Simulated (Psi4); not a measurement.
# IBr (iodine monobromide) at CAM-B3LYP/def2-TZVP (core potential)

Aim: the energy change on altering one bond length of IBr (iodine monobromide) at CAM-B3LYP/def2-TZVP (core potential), from 2 runs. 

Program for the calculation: Psi4 1.11.

4 further runs of the same task are left out: 2 that didn't finish, 2 set aside as unsound or not needed.

**Measured values to compare with.**

From NIST CCCBDB, for the gas: dipole moment 0.74 D.

The results are compared with them further down.

## Step 1: The molecule

The species is IBr (2 atoms), meant as a singlet with charge 0. As SMILES, `BrI`. Geometry: relaxed at PBE0-D4/def2-TZVP.

Bond lengths: Br1–I2 2.464 Å.

## Step 2: A single-point energy at CAM-B3LYP/def2-TZVP (core potential)

File calc.in:

```
memory 1600 mb

molecule system {
  0 1
  Br     0.000000     0.000000    -0.002890
  I      0.000000     0.000000     2.460860
  units angstrom
  symmetry c1
  no_reorient
  no_com
}

set {
  basis                def2-TZVP
  puream               true
  e_convergence        1e-09
  d_convergence        1e-08
  scf_type             pk
  dft_radial_points    99
  dft_spherical_points 590
}

E, wfn = energy("cam-b3lyp", return_wfn=True)
```

Launch:

```
psi4 -n 1 calc.in calc.out
```

calc.out:

```text
[...]
    !!!  WARNING: ECP capability is in beta. Please check occupations closely.  !!!
[...]
  Running in c1 symmetry.
[...]
  Nuclear repulsion =  187.937111856418085
[...]
  Multiplicity = 1
[...]
  Nalpha       = 30
  Nbeta        = 30
[...]
    Number of basis functions: 98
[...]
   @RKS iter   1: -2871.60456855139591   -3.69398e+00   1.57383e-02 ADIIS/DIIS
[...]
   @RKS iter  11: -2871.99793637462699   -5.45697e-12   5.17004e-09 DIIS
[...]
    Orbital Energies [Eh]
    ---------------------
    Doubly Occupied:
       1A   -482.950535     2A    -62.592210     3A    -56.411046
       4A    -56.406289     5A    -56.406289     6A     -8.793759
       7A     -6.956337     8A     -6.627316     9A     -6.612505
      10A     -6.612505    11A     -4.986969    12A     -4.968692
      13A     -4.968692    14A     -2.743051    15A     -2.738937
      16A     -2.738937    17A     -2.727224    18A     -2.727222
      19A     -2.032823    20A     -2.027059    21A     -2.027059
      22A     -2.011687    23A     -2.011687    24A     -0.897636
      25A     -0.768202    26A     -0.457089    27A     -0.409769
      28A     -0.409769    29A     -0.327511    30A     -0.327511
[...]
  @RKS Final Energy: -2871.99793637462699
   => Energetics <=
    Nuclear Repulsion Energy =            187.9371118564180847
    One-Electron Energy =               -4474.3521863634578040
    Two-Electron Energy =                1502.1691467588041178
    DFT Exchange-Correlation Energy =     -87.7520086263908752
    Empirical Dispersion Energy =           0.0000000000000000
    VV10 Nonlocal Energy =                  0.0000000000000000
    Total Energy =                      -2871.9979363746265335
[...]
 Multipole Moments:
 ------------------------------------------------------------------------------------
     Multipole            Electronic (a.u.)      Nuclear  (a.u.)        Total (a.u.)
 ------------------------------------------------------------------------------------
 L = 1.  Multiply by 2.5417464519 to convert [e a0] to [Debye]
 Dipole X            :          0.0000000            0.0000000            0.0000000
 Dipole Y            :         -0.0000000            0.0000000           -0.0000000
 Dipole Z            :       -115.7611271          116.0676400            0.3065129
 Magnitude           :                                                    0.3065129
[...]
```


## Step 3: The distorted shape: energy and gradient at CAM-B3LYP/def2-TZVP (core potential)

File bri.inp:

```
memory 1600 mb

molecule molecule1 {
  0 1
  Br     0.000000     0.000000    -2.959340
  I      0.000000     0.000000     2.460860
  symmetry c1
  no_reorient
  no_com
}

set {
  reference rks
  puream true
  e_convergence 1e-09
  d_convergence 1e-08
  scf_type pk
  dft_radial_points 99
  dft_spherical_points 590
}

e, wfn = gradient('cam-b3lyp/def2-TZVP', return_wfn=True)
oeprop(wfn, 'MULLIKEN_CHARGES', 'LOWDIN_CHARGES', 'MAYER_INDICES', title='CAM-B3LYP')
```

Launch:

```
psi4 -i bri.inp -o bri.out -n 1
```

bri.out, cut to the lines that bear on the results:

```text
[...]
  Running in c1 symmetry.
[...]
  Nuclear repulsion =   85.426747968017779
[...]
  Multiplicity = 1
[...]
  Nalpha       = 30
  Nbeta        = 30
[...]
    Number of basis functions: 98
[...]
   @RKS iter   1: -2871.20021670692404   -3.75551e+00   1.69155e-02 ADIIS/DIIS
[...]
   @RKS iter  95: -2871.84328872198967   -1.13232e-10   9.04794e-09 DIIS
[...]
  @RKS Final Energy: -2871.84328872198967
   => Energetics <=
    Nuclear Repulsion Energy =             85.4267479680177786
    One-Electron Energy =               -4269.3536828002961556
    Two-Electron Energy =                1399.7441697295801077
    DFT Exchange-Correlation Energy =     -87.6605236192912400
    Empirical Dispersion Energy =           0.0000000000000000
    VV10 Nonlocal Energy =                  0.0000000000000000
    Total Energy =                      -2871.8432887219901204
[...]
 Multipole Moments:
 ------------------------------------------------------------------------------------
     Multipole            Electronic (a.u.)      Nuclear  (a.u.)        Total (a.u.)
 ------------------------------------------------------------------------------------
 L = 1.  Multiply by 2.5417464519 to convert [e a0] to [Debye]
 Dipole X            :          0.0000016            0.0000000            0.0000016
 Dipole Y            :         -0.0000020            0.0000000           -0.0000020
 Dipole Z            :         80.4318309          -79.4731881            0.9586428
 Magnitude           :                                                    0.9586428
[...]
  -Total Gradient:
     Atom            X                  Y                   Z
    ------   -----------------  -----------------  -----------------
       1       -0.000000032311     0.000000051500    -0.007127850776
       2        0.000000032312    -0.000000051500     0.007131246896
[...]
  Mulliken Charges: (a.u.)
   Center  Symbol    Alpha    Beta     Spin     Total
       1    BR    17.54695 17.54695  0.00000 -0.09389
       2     I    12.45305 12.45305  0.00000  0.09389
   Total alpha = 30.00000, Total beta = 30.00000, Total charge = -0.00000
  Lowdin Charges: (a.u.)
   Center  Symbol    Alpha    Beta     Spin     Total
       1    BR    17.54633 17.54633  0.00000 -0.09266
       2     I    12.45367 12.45367  0.00000  0.09266
  Total alpha = 30.00000, Total beta = 30.00000, Total charge =  0.00000
[...]
```


## Step 4: Results

Level: CAM-B3LYP/def2-TZVP (core potential).

| quantity | value |
| --- | --- |
| first shape: total energy | -2871.99794 Eh |
| first shape: dipole moment | 0.78 D |
| first shape: HOMO energy | -8.91 eV |
| first shape: LUMO energy | -2.49 eV |
| first shape: HOMO–LUMO gap | 6.42 eV |
| distorted shape: total energy | -2871.84329 Eh |
| distorted shape: dipole moment | 2.44 D |
| distorted shape: HOMO energy | -9.01 eV |
| distorted shape: LUMO energy | -7.06 eV |
| distorted shape: HOMO–LUMO gap | 1.95 eV |
| distorted shape: largest force on an atom | 0.367 eV/Å |
| energy change with the Br1–I2 bond stretched from 2.464 to 5.420 Å | 4.208 eV |

In words: One bond (distorted shape) is far stretched, which a spin-restricted single reference describes badly; a broken-symmetry solution may lie lower. With the Br1–I2 bond stretched from 2.464 to 5.420 Å the energy rises by 4.21 eV (97 kcal/mol). The first shape isn't relaxed at this level, so the change isn't measured from a minimum. A restricted reference can't describe the breaking bond well at this length. Experiment gives 0.74 D for the dipole moment (NIST CCCBDB), so the computed value is 0.04 D (5 %) too high.

Run times: of two timed runs behind this (inputs of 2 atoms), the shorter took 7.2 s of wall time and the longer 33 s, on one thread of Intel Xeon 6975P-C (Granite Rapids). The hosts were shared, so the times are rough.
